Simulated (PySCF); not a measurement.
# From one method to the next for PAt (triplet), part 3 of 3

PySCF 2.14.0; each run moves one setting of the base script, with the edits that it forces. The steps go on from the part before.

## Step 5: B3pw91

Run 3 changes functional: mn15l → b3pw91.

input.py

```python
from pyscf import gto, dft

mol = gto.M(
    atom='P 0 0 0; At 0 0 2.49',
    basis='x2c-svpall',
    charge=0,
    spin=2,
    verbose=4,
)
mf = dft.UKS(mol, xc='b3pw91')
mf = mf.sfx2c1e()
mf.kernel()
mf.analyze()
print('orbital energies (hartree):', [e[max(0, n-3):n+3].round(4) for e, n in zip(mf.mo_energy, mol.nelec)])
```

Run with:

```
$ OMP_NUM_THREADS=1 python input.py
```

The program printed:

```text
PySCF version 2.14.0

[INPUT] verbose = 4
[INPUT] num. atoms = 2
[INPUT] num. electrons = 100
[INPUT] charge = 0
[INPUT] spin (= nelec alpha-beta = 2S) = 2
[INPUT] symmetry False subgroup None
[INPUT] Mole.unit = angstrom
[INPUT] Symbol           X                Y                Z      unit          X                Y                Z       unit  Magmom
[INPUT]  1 P      0.000000000000   0.000000000000   0.000000000000 AA    0.000000000000   0.000000000000   0.000000000000 Bohr   0.0
[INPUT]  2 At     0.000000000000   0.000000000000   2.490000000000 AA    0.000000000000   0.000000000000   4.705418050167 Bohr   0.0

nuclear repulsion = 270.964234507229
number of shells = 7
number of NR pGTOs = 218
number of NR cGTOs = 80
basis = x2c-svpall
ecp = {}

******** <class 'pyscf.x2c.sfx2c1e.sfX2C1eUKS'> ********
method = sfX2C1eUKS
initial guess = minao
damping factor = 0
level_shift factor = 0
DIIS = <class 'pyscf.scf.diis.CDIIS'>
diis_start_cycle = 1
diis_space = 8
diis_damp = 0
SCF conv_tol = 1e-09
SCF conv_tol_grad = None
SCF max_cycles = 50
direct_scf = True
direct_scf_tol = 1e-13
number electrons alpha = 51  beta = 49
XC library pyscf.dft.libxc version 7.0.0
    S. Lehtola, C. Steigemann, M. J.T. Oliveira, and M. A.L. Marques.,  SoftwareX 7, 1–5 (2018)
XC functionals = b3pw91
    A. D. Becke.,  J. Chem. Phys. 98, 5648 (1993)
radial grids:
    Treutler-Ahlrichs [JCP 102, 346 (1995); DOI:10.1063/1.469408] (M4) radial grids

becke partition: Becke, JCP 88, 2547 (1988); DOI:10.1063/1.454033
pruning grids: <function nwchem_prune>
grids dens level: 3
symmetrized grids: False
atomic radii adjust function: <function treutler_atomic_radii_adjust>
small_rho_cutoff = 0

******** <class 'pyscf.x2c.sfx2c1e.SpinFreeX2CHelper'> ********
approx = 1e
xuncontract = 1
Set gradient conv threshold to 3.16228e-05
tot grids = 43192
init E= -23220.2189908347
[... the frontier-level lines of each cycle are left out ...]

cycle= 1 E= -23220.5637903191  delta_E= -0.345  |g|= 0.0673  |ddm|= 1.41
cycle= 2 E= -23220.5681036418  delta_E= -0.00431  |g|= 0.0246  |ddm|= 0.166
cycle= 3 E= -23220.5681948007  delta_E= -9.12e-05  |g|= 0.0256  |ddm|= 0.086
cycle= 4 E= -23220.5686682352  delta_E= -0.000473  |g|= 0.00934  |ddm|= 0.0542
cycle= 5 E= -23220.5687354016  delta_E= -6.72e-05  |g|= 0.00217  |ddm|= 0.0172
cycle= 6 E= -23220.568738622  delta_E= -3.22e-06  |g|= 0.000733  |ddm|= 0.00486
cycle= 7 E= -23220.5687389451  delta_E= -3.23e-07  |g|= 0.000203  |ddm|= 0.00132
cycle= 8 E= -23220.5687389967  delta_E= -5.16e-08  |g|= 2.44e-05  |ddm|= 0.000555
cycle= 9 E= -23220.568738998  delta_E= -1.33e-09  |g|= 6.82e-06  |ddm|= 0.000101
cycle= 10 E= -23220.5687389982  delta_E= -1.49e-10  |g|= 2.53e-06  |ddm|= 4.29e-05
Extra cycle  E= -23220.5687389982  delta_E= -2.91e-11  |g|= 3.04e-06  |ddm|= 1.26e-05
converged SCF energy = -23220.5687389982  <S^2> = 2.0061066  2S+1 = 3.0040683
**** SCF Summaries ****
Total Energy =                      -23220.568738998204935
Nuclear Repulsion Energy =             270.964234507228866
One-electron Energy =               -32239.591059037116793
Two-electron Energy =                 8748.058085531683901
Two-electron Coulomb Energy =         9193.252479389495420
DFT Exchange-Correlation Energy =     -445.194393857812315
**** MO energy ****
                             alpha | beta                alpha | beta
MO #1   energy= -3517.14902634453  | -3517.14884458567  occ= 1 | 1
MO #2   energy= -638.689074795856  | -638.688975600933  occ= 1 | 1
MO #3   energy= -546.270902823848  | -546.270888564595  occ= 1 | 1
MO #4   energy= -546.270164869543  | -546.269921442723  occ= 1 | 1
MO #5   energy= -546.27016486954   | -546.269921442721  occ= 1 | 1
MO #6   energy= -156.371974711367  | -156.371836081338  occ= 1 | 1
MO #7   energy= -129.957502160543  | -129.957499402514  occ= 1 | 1
MO #8   energy= -129.955478920951  | -129.955220981705  occ= 1 | 1
MO #9   energy= -129.955478920939  | -129.955220981693  occ= 1 | 1
MO #10  energy= -102.796688099693  | -102.796642143545  occ= 1 | 1
MO #11  energy= -102.796164591632  | -102.796062187484  occ= 1 | 1
MO #12  energy= -102.796164591627  | -102.796062187479  occ= 1 | 1
MO #13  energy= -102.794698793314  | -102.794502759577  occ= 1 | 1
MO #14  energy= -102.794698791363  | -102.794502757563  occ= 1 | 1
MO #15  energy= -77.2702808206679  | -77.2625165644555  occ= 1 | 1
MO #16  energy= -37.091074576442   | -37.0908073118432  occ= 1 | 1
MO #17  energy= -28.3650761830078  | -28.3650559810895  occ= 1 | 1
MO #18  energy= -28.3604012417199  | -28.3599736125313  occ= 1 | 1
MO #19  energy= -28.3604012417044  | -28.3599736125163  occ= 1 | 1
MO #20  energy= -18.2207744681468  | -18.2206861724871  occ= 1 | 1
MO #21  energy= -18.2194705186809  | -18.2192629059215  occ= 1 | 1
MO #22  energy= -18.2194705186448  | -18.2192629058849  occ= 1 | 1
MO #23  energy= -18.215723651791   | -18.2153561655567  occ= 1 | 1
MO #24  energy= -18.2157224837766  | -18.2153549974597  occ= 1 | 1
MO #25  energy= -7.29904261936437  | -7.29893178640739  occ= 1 | 1
MO #26  energy= -7.29843100817964  | -7.29827639079793  occ= 1 | 1
MO #27  energy= -7.29843100816836  | -7.29827639078639  occ= 1 | 1
MO #28  energy= -7.29661071962299  | -7.29634874788297  occ= 1 | 1
MO #29  energy= -7.29660655185138  | -7.29634456782662  occ= 1 | 1
MO #30  energy= -7.29360163661158  | -7.293227488296    occ= 1 | 1
MO #31  energy= -7.29360163660254  | -7.29322748828699  occ= 1 | 1
MO #32  energy= -7.00088482062029  | -7.0001066725446   occ= 1 | 1
MO #33  energy= -6.62556627334926  | -6.617255444385    occ= 1 | 1
MO #34  energy= -4.75339579063174  | -4.74614843265503  occ= 1 | 1
MO #35  energy= -4.75339579059297  | -4.7374692162098   occ= 1 | 1
MO #36  energy= -4.75112443347955  | -4.73746921617324  occ= 1 | 1
MO #37  energy= -4.46154893080593  | -4.46146923925785  occ= 1 | 1
MO #38  energy= -4.44975802973765  | -4.4486273321922   occ= 1 | 1
MO #39  energy= -4.44975802970142  | -4.44862733215406  occ= 1 | 1
MO #40  energy= -1.52107218377194  | -1.5206501170739   occ= 1 | 1
MO #41  energy= -1.5156302416458   | -1.51486906315709  occ= 1 | 1
MO #42  energy= -1.51563024161323  | -1.5148690631249   occ= 1 | 1
MO #43  energy= -1.50439435682962  | -1.50259605839272  occ= 1 | 1
MO #44  energy= -1.50439383788577  | -1.50259554954218  occ= 1 | 1
MO #45  energy= -0.782005437050011 | -0.773534396958945 occ= 1 | 1
MO #46  energy= -0.593648843220142 | -0.525919472680086 occ= 1 | 1
MO #47  energy= -0.334320459726525 | -0.315658717191932 occ= 1 | 1
MO #48  energy= -0.306767230533893 | -0.27803928356872  occ= 1 | 1
MO #49  energy= -0.30676723044637  | -0.278039283438543 occ= 1 | 1
MO #50  energy= -0.229720856973549 | -0.11086509952396  occ= 1 | 0
MO #51  energy= -0.229720856843502 | -0.110865099454414 occ= 1 | 0
MO #52  energy= -0.0683277556610102 | -0.0480284543774321 occ= 0 | 0
MO #53  energy= 0.215045474359878  | 0.238394806504103  occ= 0 | 0
MO #54  energy= 0.296685267856155  | 0.313142990923161  occ= 0 | 0
MO #55  energy= 0.296685267888823  | 0.313142990953904  occ= 0 | 0
MO #56  energy= 0.321431470114454  | 0.34325702300884   occ= 0 | 0
MO #57  energy= 0.337789691511055  | 0.346803953706281  occ= 0 | 0
MO #58  energy= 0.337789844577189  | 0.346804135771175  occ= 0 | 0
MO #59  energy= 0.349107412042434  | 0.366726097248752  occ= 0 | 0
MO #60  energy= 0.51160101225889   | 0.551931976863557  occ= 0 | 0
MO #61  energy= 0.511603004823415  | 0.551931977067353  occ= 0 | 0
MO #62  energy= 0.516910463545216  | 0.568930161270736  occ= 0 | 0
MO #63  energy= 0.516910463578494  | 0.575857719747573  occ= 0 | 0
MO #64  energy= 0.538290949038216  | 0.575857719765184  occ= 0 | 0
MO #65  energy= 0.538290949216416  | 0.607882702157299  occ= 0 | 0
MO #66  energy= 0.554230316477538  | 0.607882820540383  occ= 0 | 0
MO #67  energy= 0.67483496940923   | 0.710842905951293  occ= 0 | 0
MO #68  energy= 0.674834969501668  | 0.710842906020503  occ= 0 | 0
MO #69  energy= 0.706390321005326  | 0.717453165989568  occ= 0 | 0
MO #70  energy= 0.944229554991562  | 0.966712053451032  occ= 0 | 0
MO #71  energy= 2.15182452640654   | 2.15214962034299   occ= 0 | 0
MO #72  energy= 2.15182452642065   | 2.15214962035764   occ= 0 | 0
MO #73  energy= 2.1562553265374    | 2.15672452959638   occ= 0 | 0
MO #74  energy= 2.15625912593054   | 2.15672837127264   occ= 0 | 0
MO #75  energy= 2.16117919487825   | 2.16160783582727   occ= 0 | 0
MO #76  energy= 2.16526031409994   | 2.1659956752716    occ= 0 | 0
MO #77  energy= 2.16526031411283   | 2.16599567528452   occ= 0 | 0
MO #78  energy= 4.45207625625222   | 4.45473187020513   occ= 0 | 0
MO #79  energy= 4.45207625628148   | 4.45473187023558   occ= 0 | 0
MO #80  energy= 4.49420864505478   | 4.49457824535772   occ= 0 | 0

To work with the spin densities directly, `use mulliken_meta_spin()` only printing them here.

 ** Mulliken spin pop alpha/beta on meta-lowdin orthogonal AOs **
 ** Mulliken Spin Density (per AO)  **
spin_pop of  0 P 1s        0.00000
spin_pop of  0 P 2s        0.00019
spin_pop of  0 P 3s        0.01076
spin_pop of  0 P 4s        0.00001
spin_pop of  0 P 2px       0.00007
spin_pop of  0 P 2py       0.00007
spin_pop of  0 P 2pz      -0.00000
spin_pop of  0 P 3px       0.88981
spin_pop of  0 P 3py       0.88981
spin_pop of  0 P 3pz       0.03299
spin_pop of  0 P 4px       0.00017
spin_pop of  0 P 4py       0.00017
spin_pop of  0 P 4pz       0.00015
spin_pop of  0 P 3dxy     -0.00000
spin_pop of  0 P 3dyz      0.00014
spin_pop of  0 P 3dz^2     0.00004
spin_pop of  0 P 3dxz      0.00014
spin_pop of  0 P 3dx2-y2   -0.00000
spin_pop of  1 At 1s        0.00000
spin_pop of  1 At 2s        0.00000
spin_pop of  1 At 3s        0.00000
spin_pop of  1 At 4s       -0.00000
spin_pop of  1 At 5s       -0.00000
spin_pop of  1 At 6s        0.00133
spin_pop of  1 At 7s        0.00009
spin_pop of  1 At 2px       0.00000
spin_pop of  1 At 2py       0.00000
spin_pop of  1 At 2pz       0.00000
spin_pop of  1 At 3px       0.00000
spin_pop of  1 At 3py       0.00000
spin_pop of  1 At 3pz      -0.00000
spin_pop of  1 At 4px       0.00000
spin_pop of  1 At 4py       0.00000
spin_pop of  1 At 4pz      -0.00000
spin_pop of  1 At 5px       0.00000
spin_pop of  1 At 5py       0.00000
spin_pop of  1 At 5pz       0.00000
spin_pop of  1 At 6px       0.10905
spin_pop of  1 At 6py       0.10905
spin_pop of  1 At 6pz      -0.04527
spin_pop of  1 At 7px       0.00011
spin_pop of  1 At 7py       0.00011
spin_pop of  1 At 7pz       0.00007
spin_pop of  1 At 8px       0.00000
spin_pop of  1 At 8py       0.00000
spin_pop of  1 At 8pz       0.00001
spin_pop of  1 At 3dxy     -0.00000
spin_pop of  1 At 3dyz      0.00000
spin_pop of  1 At 3dz^2     0.00000
spin_pop of  1 At 3dxz      0.00000
spin_pop of  1 At 3dx2-y2   -0.00000
spin_pop of  1 At 4dxy     -0.00000
spin_pop of  1 At 4dyz      0.00000
spin_pop of  1 At 4dz^2     0.00000
spin_pop of  1 At 4dxz      0.00000
spin_pop of  1 At 4dx2-y2   -0.00000
spin_pop of  1 At 5dxy     -0.00002
spin_pop of  1 At 5dyz      0.00000
spin_pop of  1 At 5dz^2    -0.00001
spin_pop of  1 At 5dxz      0.00000
spin_pop of  1 At 5dx2-y2   -0.00002
spin_pop of  1 At 6dxy      0.00002
spin_pop of  1 At 6dyz      0.00062
spin_pop of  1 At 6dz^2    -0.00035
spin_pop of  1 At 6dxz      0.00062
spin_pop of  1 At 6dx2-y2    0.00002
spin_pop of  1 At 4f-3     -0.00000
spin_pop of  1 At 4f-2     -0.00000
spin_pop of  1 At 4f-1     -0.00000
spin_pop of  1 At 4f+0     -0.00000
spin_pop of  1 At 4f+1     -0.00000
spin_pop of  1 At 4f+2     -0.00000
spin_pop of  1 At 4f+3     -0.00000
spin_pop of  1 At 5f-3      0.00000
spin_pop of  1 At 5f-2     -0.00000
spin_pop of  1 At 5f-1      0.00001
spin_pop of  1 At 5f+0     -0.00000
spin_pop of  1 At 5f+1      0.00001
spin_pop of  1 At 5f+2     -0.00000
spin_pop of  1 At 5f+3      0.00000
 ** Mulliken Spin Density (per atom)  **
spin density of  0 P =      1.82452
spin density of  1 At =      0.17548
 ** Mulliken pop alpha/beta on meta-lowdin orthogonal AOs **
 ** Mulliken pop       alpha | beta **
pop of  0 P 1s        1.00000 | 1.00000
pop of  0 P 2s        0.99955 | 0.99936
pop of  0 P 3s        0.97589 | 0.96513
pop of  0 P 4s        0.00217 | 0.00216
pop of  0 P 2px       0.99997 | 0.99989
pop of  0 P 2py       0.99997 | 0.99989
pop of  0 P 2pz       0.99992 | 0.99992
pop of  0 P 3px       0.99738 | 0.10757
pop of  0 P 3py       0.99738 | 0.10757
pop of  0 P 3pz       0.45275 | 0.41976
pop of  0 P 4px       0.00021 | 0.00004
pop of  0 P 4py       0.00021 | 0.00004
pop of  0 P 4pz       0.00143 | 0.00128
pop of  0 P 3dxy      0.00000 | 0.00000
pop of  0 P 3dyz      0.00159 | 0.00145
pop of  0 P 3dz^2     0.00443 | 0.00439
pop of  0 P 3dxz      0.00159 | 0.00145
pop of  0 P 3dx2-y2    0.00000 | 0.00000
pop of  1 At 1s        1.00000 | 1.00000
pop of  1 At 2s        1.00000 | 1.00000
pop of  1 At 3s        1.00000 | 1.00000
pop of  1 At 4s        1.00000 | 1.00000
pop of  1 At 5s        0.99998 | 0.99998
pop of  1 At 6s        0.97324 | 0.97192
pop of  1 At 7s        0.00125 | 0.00116
pop of  1 At 2px       1.00000 | 1.00000
pop of  1 At 2py       1.00000 | 1.00000
pop of  1 At 2pz       1.00000 | 1.00000
pop of  1 At 3px       1.00000 | 1.00000
pop of  1 At 3py       1.00000 | 1.00000
pop of  1 At 3pz       1.00000 | 1.00000
pop of  1 At 4px       0.99999 | 0.99999
pop of  1 At 4py       0.99999 | 0.99999
pop of  1 At 4pz       0.99999 | 0.99999
pop of  1 At 5px       0.99999 | 0.99999
pop of  1 At 5py       0.99999 | 0.99999
pop of  1 At 5pz       0.99999 | 0.99999
pop of  1 At 6px       0.99861 | 0.88956
pop of  1 At 6py       0.99861 | 0.88956
pop of  1 At 6pz       0.58458 | 0.62984
pop of  1 At 7px       0.00021 | 0.00010
pop of  1 At 7py       0.00021 | 0.00010
pop of  1 At 7pz       0.00216 | 0.00209
pop of  1 At 8px       0.00001 | 0.00001
pop of  1 At 8py       0.00001 | 0.00001
pop of  1 At 8pz       0.00002 | 0.00001
pop of  1 At 3dxy      1.00000 | 1.00000
pop of  1 At 3dyz      1.00000 | 1.00000
pop of  1 At 3dz^2     1.00000 | 1.00000
pop of  1 At 3dxz      1.00000 | 1.00000
pop of  1 At 3dx2-y2    1.00000 | 1.00000
pop of  1 At 4dxy      1.00000 | 1.00000
pop of  1 At 4dyz      1.00000 | 1.00000
pop of  1 At 4dz^2     0.99999 | 0.99999
pop of  1 At 4dxz      1.00000 | 1.00000
pop of  1 At 4dx2-y2    1.00000 | 1.00000
pop of  1 At 5dxy      0.99993 | 0.99995
pop of  1 At 5dyz      0.99991 | 0.99991
pop of  1 At 5dz^2     0.99985 | 0.99985
pop of  1 At 5dxz      0.99991 | 0.99991
pop of  1 At 5dx2-y2    0.99993 | 0.99995
pop of  1 At 6dxy      0.00007 | 0.00005
pop of  1 At 6dyz      0.00209 | 0.00147
pop of  1 At 6dz^2     0.00278 | 0.00313
pop of  1 At 6dxz      0.00209 | 0.00147
pop of  1 At 6dx2-y2    0.00007 | 0.00005
pop of  1 At 4f-3      0.99999 | 0.99999
pop of  1 At 4f-2      0.99999 | 0.99999
pop of  1 At 4f-1      0.99999 | 0.99999
pop of  1 At 4f+0      0.99999 | 0.99999
pop of  1 At 4f+1      0.99999 | 0.99999
pop of  1 At 4f+2      0.99999 | 0.99999
pop of  1 At 4f+3      0.99999 | 0.99999
pop of  1 At 5f-3      0.00001 | 0.00001
pop of  1 At 5f-2      0.00001 | 0.00001
pop of  1 At 5f-1      0.00004 | 0.00002
pop of  1 At 5f+0      0.00004 | 0.00004
pop of  1 At 5f+1      0.00004 | 0.00002
pop of  1 At 5f+2      0.00001 | 0.00001
pop of  1 At 5f+3      0.00001 | 0.00001
In total            51.00000 | 49.00000
 ** Mulliken atomic charges   ( Nelec_alpha | Nelec_beta ) **
charge of  0P =     -0.04433  (     8.43443      6.60990 )
charge of  1At =      0.04433  (    42.56557     42.39010 )
Dipole moment(X, Y, Z, Debye):  0.00000,  0.00000,  0.58622
orbital energies (hartree): [array([-0.3068, -0.2297, -0.2297, -0.0683,  0.215 ,  0.2967]), array([-0.3157, -0.278 , -0.278 , -0.1109, -0.1109, -0.048 ])]
```

Run time: 9.1 s. Hardware: 1 thread of Intel Xeon 6975P-C, shared host.

Result: E(SCF) = -23220.568739 Eh, 10 cycles, ⟨S²⟩ = 2.006, μ = 0.59 D.

## Step 6: All runs together

What follows sums up all 3 parts.

```tsv
run	E(SCF) (hartree)	from base (eV)	cycles	gap, α spin (eV)	SCF dipole (D)	after the SCF
base	-23232.382721	0	10	3.36	1.05	n/a
r2scan	-23219.806429	not comparable	10	3.27	0.72	n/a
MP2 (UHF)	-23212.851005	not comparable	13	10.71	0.09	MP2 correlation -12.298 eV, core frozen
b3pw91	-23220.568739	not comparable	10	4.39	0.59	n/a
```

Wall time on 1 thread of Intel Xeon 6975P-C, shared host, start-up included: base 11 s; r2scan 12 s; MP2 (UHF) 4.4 s; b3pw91 9.1 s.

**Reading.** The α-spin gap between the frontier levels is 3.3 eV with r2scan (0 % exact exchange) and 4.4 eV with b3pw91 (20 %): exact exchange opens it. A lower total energy from another functional means nothing by itself.
